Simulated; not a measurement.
# Al2O3: band edges up the ladder, part 4 of 4

Aim: the gap, band edges and levels at named points of Al2O3.

unnamed code; DFT PBEsol, scalar-relativistic, plane waves, PAW. Earlier steps stand in the parts before. Steps at another level of theory say so in their titles or inputs.

### 6 Levels with PBEsol on the hybrid's mesh

The input, input.yaml:

```yaml
crystal:
  lattice:
    - [2.38688841, 1.3780706644, 4.3381689989]
    - [-2.38688841, 1.3780706644, 4.3381689989]
    - [0.0, -2.7561413338, 4.3381689973]
  atoms:
    - { symbol: Al, position: [0.3520829987, 0.3520829987, 0.3520829987] }
    - { symbol: Al, position: [0.1479170013, 0.1479170013, 0.1479170013] }
    - { symbol: Al, position: [0.6479170013, 0.6479170013, 0.6479170013] }
    - { symbol: Al, position: [0.8520829987, 0.8520829987, 0.8520829987] }
    - { symbol: O, position: [0.5558520576, 0.9441479424, 0.25] }
    - { symbol: O, position: [0.25, 0.5558520576, 0.9441479424] }
    - { symbol: O, position: [0.9441479424, 0.25, 0.5558520576] }
    - { symbol: O, position: [0.4441479424, 0.0558520576, 0.75] }
    - { symbol: O, position: [0.75, 0.4441479424, 0.0558520576] }
    - { symbol: O, position: [0.0558520576, 0.75, 0.4441479424] }
basis:
  ecutwfc: 420
kpoints:
  mp_grid: { grid: [6, 6, 6] }
  band_path:
    path:
      - [0.0, 0.0, 0.0]
      - [0.5, 0.5, 0.5]
      - [0.7660606448, 0.2339393552, 0.5]
      - [0.5, -0.2339393552, 0.2339393552]
      - [0.5, 0.0, 0.0]
      - [0.3669696776, -0.3669696776, 0.0]
      - [0.6330303224, 0.0, 0.3669696776]
      - [0.5, 0.0, 0.5]
    npoints: 1
hamiltonian:
  xc: pbesol
scf:
  occupations: { method: gaussian, width: 0.02 }
  n_extra_bands: 8
output:
  forces: true
  stress: true
  eigenvalues: true
```

The run is started by

```
> dft run input.yaml --threads 4 --pin off --max-ram 10240MiB --backend cpu --events-out ev --progress --plain --runs-dir out
```

Output, shortened:

```text
Warning: RAYON_NUM_THREADS=4 ignored (pool sized by the plan → 4); use --threads N
scf.n_extra_bands = 8 over 24 filled bands (N_el = 48.0): the run solves 32 bands
[...]
Pseudopotentials: kind: paw
Pseudopotential: Al, paw, valence charge 3, recommended cutoff 420 eV (normal), Al.paw
Pseudopotential: O, paw, valence charge 6, recommended cutoff 420 eV (normal), O.paw
Functional definition: PBEsol
[...]
Crystal: 10 atoms, lattice volume = 85.617 Å³
[...]
  atom   5  O      0.00078175    -0.00000000    -0.00000000
  atom   6  O     -0.00039088     0.00067702     0.00000000
  atom   7  O     -0.00039088    -0.00067702    -0.00000000
  atom   8  O     -0.00078175     0.00000000     0.00000000
[...]
--- Stress (GPa, compression-positive) ---
        0.008476       0.000000       0.000000
        0.000000       0.008476       0.000000
        0.000000       0.000000       0.005300
  P = ⅓ Tr σ = 0.0074 GPa (0.074 kbar)
--- Band table (eV; the first three rows and the last of 32) ---
[...]
```

It took 2.3 s on 4 threads of Intel Xeon at 2.70GHz, shared host; peak memory 0.44 GiB.

Levels at named points, in eV from the top of the last band filled by count:

```
point  band 22  band 23  band 24  band 25  band 26  band 27
    Γ    -0.04    -0.04     0.00     6.03     8.92    10.60
    T    -0.37    -0.37    -0.37     8.47     8.47    10.92
  H_2    -0.84    -0.50    -0.50     9.52     9.52     9.93
  H_0    -0.84    -0.50    -0.50     9.52     9.52     9.93
    L    -0.91    -0.27    -0.27     9.26     9.26     9.48
  S_0    -0.85    -0.56    -0.28     9.34     9.34     9.54
  S_2    -0.85    -0.56    -0.28     9.34     9.34     9.54
    F    -0.91    -0.74    -0.25     9.42     9.54     9.73
```

### 7 The run at HSE06

Changes to input.yaml since step 6:

```diff
@@ -32,9 +32,7 @@
 hamiltonian:
-  xc: pbesol
+  xc: hse06
 scf:
-  occupations: { method: gaussian, width: 0.02 }
+  occupations: { method: fixed }
   n_extra_bands: 8
 output:
-  forces: true
-  stress: true
   eigenvalues: true
```

The run is started by

```
> dft run input.yaml --threads 4 --pin off --max-ram 10240MiB --backend cpu --events-out ev --progress --plain --runs-dir out
```

Output:

```text
Warning: RAYON_NUM_THREADS=4 ignored (pool sized by the plan → 4); use --threads N
scf.n_extra_bands = 8 over 24 filled bands (N_el = 48.0): the run solves 32 bands
[... 4 set-up lines as earlier in the session ...]
Functional definition: HSE06
  parameter a = 0.25
  parameter omega = 0.11/bohr
  exchange = pbe_x - a*pbe_x_sr(omega) + a*exact_x_sr(omega)
  correlation = pbe_c
davidson cushion auto → on  (no smearing: the cushion is to keep the highest requested band from converging to the state above it; pin scf.eigensolver.cushion to override)
Crystal: 10 atoms, lattice volume = 85.617 Å³
Basis set: ecut = 420 eV, 1653 PW (Γ)
Bands: 32, of which v1, the nominal top of the filled ones, is band 24 counted from 1 (23 counted from 0)
[... 2 set-up lines as earlier in the session ...]
k-points: 32 of 216
[... 6 set-up lines as earlier in the session ...]
PAW one-centre angular grid: O, 110 points (default); XC on 96 Gauss nodes
[... 2 set-up lines as earlier in the session ...]
Functional: x = pbe(κ = 0.804, μ = 0.2195149727645171), c = pbe(β = 0.06672455060314922), warm-up for x = pbe(κ = 0.804, μ = 0.2195149727645171) + 0.25 (exact − pbe) at short range (hse, ω = 0.20786987370883472 Å⁻¹), c = pbe(β = 0.06672455060314922); HSE06 as pw.x's `hse` composes it (authors' and Libxc's form: `xc: wpbeh`)
SCF iter   1: F=—  HF=-5569.578524 eV  |F-HF|=—  |Δ(HF+E_count)|=         —  Δρ=1.58e-3  dr2=8.96e-4  ethr=1.77e-3  ⟨swp⟩=2.0  Hψ=7847  notcnv=0
preconditioner: auto → none  [insulator: Δε(μ)=6.138 eV  Ē_g=17.037 eV  n_scr=20 (ndim 8)  ℏωp=27.8 eV  f_vac=0.000]
SCF iter   2: F=-5569.580603 eV  HF=-5569.580040 eV  |F-HF|=5.63e-4  |Δ(HF+E_count)|=   1.52e-3  Δρ=7.58e-4  dr2=1.11e-4  ethr=1.87e-6  ⟨swp⟩=5.4  Hψ=3543  notcnv=0  defer=4
SCF 1 stopped early in 2 iterations: F = -5569.580603 eV  dr2 = 1.11e-4
[... 2 set-up lines as earlier in the session ...]
Functional: x = pbe(κ = 0.804, μ = 0.2195149727645171) + 0.25 (exact − pbe) at short range (hse, ω = 0.20786987370883472 Å⁻¹), c = pbe(β = 0.06672455060314922); HSE06 as pw.x's `hse` composes it (authors' and Libxc's form: `xc: wpbeh`)
Exchange kernel: α = 0.2500, screened, ω = 0.2079 Å⁻¹, Wigner–Seitz truncation, v(0) = 1046.9237 eV·Å³, q-mesh 6×6×6, nearest image of the exchange supercell L = 28.64 Å, pair-density grid 24×24×24, without the augmentation charges, whose exchange is taken in its separable form by FFT convolution over the k-point mesh (sized by the pseudopotential files, 27×27×32 at the most), smooth part of the exact exchange by density-matrix convolution
Frozen-core exchange: fock
SCF iter   1: F=—  HF=-5570.983321 eV  |F-HF|=—  |Δ(HF+E_count)|=         —  Δρ=7.54e-3  dr2=2.50e-2  ethr=2.32e-6  ⟨swp⟩=8.3  Hψ=5712  notcnv=0
preconditioner: auto → none  [insulator: Δε(μ)=7.962 eV  Ē_g=19.573 eV  n_scr=20 (ndim 8)  ℏωp=27.8 eV  f_vac=0.000]
SCF iter   2: F=—  HF=-5570.973654 eV  |F-HF|=—  |Δ(HF+E_count)|=   9.67e-3  Δρ=3.88e-3  dr2=5.45e-3  ethr=2.32e-6  ⟨swp⟩=4.0  Hψ=3628  notcnv=0
SCF iter   3: F=—  HF=-5570.986767 eV  |F-HF|=—  |Δ(HF+E_count)|=   1.31e-2  Δρ=1.46e-3  dr2=1.86e-3  ethr=2.32e-6  ⟨swp⟩=4.2  Hψ=3318  notcnv=0
SCF iter   4: F=—  HF=-5570.986245 eV  |F-HF|=—  |Δ(HF+E_count)|=   5.22e-4  Δρ=5.77e-4  dr2=2.73e-4  ethr=2.32e-6  ⟨swp⟩=3.9  Hψ=3287  notcnv=0
iter 5 solved again at ethr=1.27e-8 eV; its pass at ethr=4.59e-7 eV (dr2=6.10e-6 eV) is discarded
SCF iter   5: F=—  HF=-5570.986166 eV  |F-HF|=—  |Δ(HF+E_count)|=   7.89e-5  Δρ=9.72e-5  dr2=1.69e-5  ethr=1.27e-8  ⟨swp⟩=4.2  Hψ=5545  notcnv=0
eigensolver tolerance schedule: the retry pair's looser diagonalisation over-reported the residual by 0.21 of it (diagonalisation noise at 0.22 of the residual, at the tolerance the schedule requests for it); recorded, not acted on — ethr = c·dr2/N_el stays at c = 1.0e-1
SCF iter   6: F=-5570.986283 eV  HF=-5570.986289 eV  |F-HF|=6.33e-6  |Δ(HF+E_count)|=   1.23e-4  Δρ=1.04e-4  dr2=8.32e-6  ethr=1.05e-8  ⟨swp⟩=5.6  Hψ=3956  notcnv=0
SCF 2 stopped early in 6 iterations: F = -5570.986283 eV  dr2 = 8.32e-6
hybrid outer 1: dexx = +1.609e-2 eV, tail = 3.76e-5 eV
Exchange kernel: α = 0.2500, screened, ω = 0.2079 Å⁻¹, Wigner–Seitz truncation, v(0) = 1046.9237 eV·Å³, q-mesh 6×6×6, nearest image of the exchange supercell L = 28.64 Å, pair-density grid 24×24×24, without the augmentation charges, whose exchange is taken in its separable form by FFT convolution over the k-point mesh (sized by the pseudopotential files, 27×27×32 at the most), smooth part of the exact exchange by density-matrix convolution
Frozen-core exchange: fock
SCF iter   1: F=—  HF=-5570.986396 eV  |F-HF|=—  |Δ(HF+E_count)|=         —  Δρ=3.40e-5  dr2=6.57e-7  ethr=3.92e-7  ⟨swp⟩=3.7  Hψ=2372  notcnv=0
preconditioner: auto → none  [insulator: Δε(μ)=7.991 eV  Ē_g=19.567 eV  n_scr=20 (ndim 8)  ℏωp=27.8 eV  f_vac=0.000]
SCF iter   2: F=—  HF=-5570.986396 eV  |F-HF|=—  |Δ(HF+E_count)|=   3.58e-7  Δρ=1.59e-5  dr2=1.42e-7  ethr=1.27e-9  ⟨swp⟩=5.6  Hψ=4061  notcnv=0
SCF iter   3: F=-5570.986396 eV  HF=-5570.986396 eV  |F-HF|=2.70e-8  |Δ(HF+E_count)|=   1.67e-8  Δρ=9.71e-6  dr2=9.08e-8  ethr=1.94e-10  ⟨swp⟩=3.9  Hψ=3346  notcnv=0
SCF 3 converged in 3 iterations: F = -5570.986396 eV  dr2 = 9.08e-8
hybrid outer 2: dexx = +4.415e-7 eV, tail = 2.00e-7 eV, Δε = 2.62e-3 eV (about 2.63e-4 eV left of the loop's levels)
the search or the solves at the SCF's close seem to have found levels that the self-consistency loop had missed (the run counts 1). By its estimate they hold under 1e-12 electrons; where the run keeps them, the occupations were computed again with them
NSCF: frozen V_eff on 8 k-points
hybrid SCF converged: 2 outer / 9 inner (+2 warm-up), last move |dexx| = 4.41e-7 eV, tail = 2.00e-7 eV
Stability not checked: this state was not tested for a lower state beside it, because the functional holds exact exchange (a hybrid, or Hartree-Fock), whose exchange loop this test does not read (fock_operator; see scf.lower_state_search)
Free energy (F): -5570.986397 eV
Frozen-core exchange: fock
Harris-Foulkes:  -5570.986397 eV  (|F-HF|=2.70e-8)
Internal energy: -5570.986397 eV  (E = F + TS)
E sigma→0 (E₀):  -5570.986397 eV
Fermi energy:    6.376008 eV
--- Per-component energies (eV) ---
  E_band       = -22.956226
  E_kinetic    = 1189.222017
  E_local      = -1987.958301  (includes V_loc(G=0)·N_el)
  E_nonlocal   = 316.085733
  E_hartree    = 740.206434
  E_xc         = -494.359667
  E_vxc        = -557.140250  (∫ρ·V_xc dr)
  E_exx        = -136.236147  (= α·E_x^exact, valence–valence)
  E_paw        = -2806.294294  (= ΣΔE_a)
  E_vpaw       = -191.124297  (= ΣTr[D̂ρ^β])
  E_aug_tail   = 0.015056  (compensation charges beyond the density's cutoff)
  E_ewald      = -2391.327874
  E_core_change = -0.339352  (= ΣΔE_core)
  E_smearing   = -0.000000  (= −TS)
  E_closure    = -0.000000  (closes the sum)
  Σ components = -5570.986397   (vs F -5570.986397, Δ=-9.09e-13)
--- Band table (eV; the first three rows and the last of 32) ---
  k-point 0: bands = ["-14.4305", "-12.0220", "-11.7384", "-11.7384", "-11.4090", "-11.4090", "-0.9124", "0.1244", "0.5266", "0.5266", "1.6881", "1.7743", "1.7743", "2.8629", "3.2732", "4.9137", "4.9137", "5.0192", "5.0192", "5.7884", "5.7884", "6.3233", "6.3233", "6.3760", "14.3660", "17.3557", "19.1581", "19.9084", "19.9084", "20.0487", "20.7244", "20.7244"]
  k-point 1: bands = ["-14.2816", "-12.1004", "-11.8179", "-11.7663", "-11.4787", "-11.4194", "-0.7506", "-0.1307", "0.3332", "1.0935", "1.1694", "1.7203", "2.7129", "3.4366", "3.5649", "4.3970", "4.7722", "4.9459", "5.1009", "5.4372", "5.5901", "5.9862", "6.2760", "6.3145", "15.0121", "17.8877", "18.6829", "19.5300", "19.6336", "19.8223", "20.9640", "20.9840"]
  k-point 2: bands = ["-13.8588", "-12.5726", "-11.7936", "-11.7608", "-11.6264", "-11.4847", "-0.5620", "-0.0923", "0.1727", "0.9929", "1.8011", "2.3414", "3.1941", "3.7929", "3.9639", "4.1094", "4.4388", "4.5180", "4.8659", "4.9694", "5.4439", "5.7542", "6.1049", "6.1601", "16.3959", "18.1221", "18.4358", "18.8940", "19.2183", "19.8330", "20.6963", "20.7021"]
  k-point 31: bands = ["-13.3940", "-13.3940", "-11.5930", "-11.5930", "-11.5930", "-11.5930", "0.4597", "0.4597", "1.6925", "1.6925", "1.6925", "1.6925", "2.1043", "2.1043", "3.9567", "3.9567", "4.2589", "4.2589", "4.2589", "4.2589", "5.9539", "5.9539", "5.9539", "5.9539", "16.9180", "16.9180", "19.4232", "19.4232", "21.0461", "21.0461", "21.1548", "21.1548"]
```

It took 3.3 min on 4 threads of Intel Xeon at 2.70GHz, shared host; peak memory 3 GiB.

Levels at named points, in eV from the top of the last band filled by count:

```
point  band 22  band 23  band 24  band 25  band 26  band 27
    Γ    -0.05    -0.05     0.00     7.99    10.98    12.78
    T    -0.42    -0.42    -0.42    10.54    10.54    13.05
  H_2    -0.92    -0.58    -0.58    11.63    11.63    12.07
  H_0    -0.92    -0.58    -0.58    11.63    11.63    12.07
    L    -1.01    -0.32    -0.32    11.36    11.36    11.60
  S_0    -0.93    -0.64    -0.34    11.45    11.45    11.65
  S_2    -0.93    -0.64    -0.34    11.45    11.45    11.65
    F    -0.96    -0.80    -0.31    11.46    11.69    11.87
```

### 8 All levels side by side

```
                      level  k mesh  gap (eV)  least direct gap (eV)  top at  bottom at  CPU time (s)
PBEsol on the hybrid's mesh   6×6×6      6.03                   6.03       Γ          Γ           7.2
                      HSE06   6×6×6      7.99                   7.99       Γ          Γ           650
```

Gaps are by band count over the mesh and the named points; a gap of 0 means that the bands overlap or touch.

### 9 Results

What follows sums up all 4 parts. Changes of volume or cell count from the first structure of part 1.

| quantity | value |
| --- | --- |
| relaxed cell (conventional) | a = 4.774 Å, b = 4.774 Å, c = 13.015 Å, α = 90.00°, β = 90.00°, γ = 120.00° |
| space group (0.01 Å) | R-3c (No. 167) |
| volume | 8.56 Å³/atom |
| formation energy (elements from runs with the same settings, not shown) | -3.10 eV/atom |
| gap, HSE06 | 7.99 eV, direct |

**Reading.** The relaxed volume is 0.7 % larger than at the start. Against the measured lattice constant a of Al2O3, 4.763 Å (300 K; ceramic; “New Sustainable Multilayered Membranes Based on ZrVTi for Hydrogen Purification”, 2022, pmc:9317777), the calculated 4.774 Å is off by +0.2 %. 2 values of this kind are on record (4.7586 to 4.763 Å); this one was drawn at random, those with a stated uncertainty first. Measured lattice constant c of Al2O3: 13.007 Å (300 K; ceramic; “New Sustainable Multilayered Membranes Based on ZrVTi for Hydrogen Purification”, 2022, pmc:9317777). This calculation gives 13.015 Å (+0.1 %). 2 values of this kind are on record in papers (12.9903 to 13.007 Å); this one was drawn at random among those near their median, those with a stated uncertainty first. That is the cell relaxed with PBEsol, without thermal expansion or zero-point motion. At HSE06 the gap is 7.99 eV, from Γ to Γ. Measured gap of Al2O3: 8.7 eV (optical; quoted in “Multi-petahertz electron interference in Cr:Al2O3 solid-state material”, 2018, pmc:5906618). This calculation gives 7.99 eV (-0.71 eV). That is HSE06, the nearest rung, at the geometry relaxed with PBEsol, without temperature or excitons.
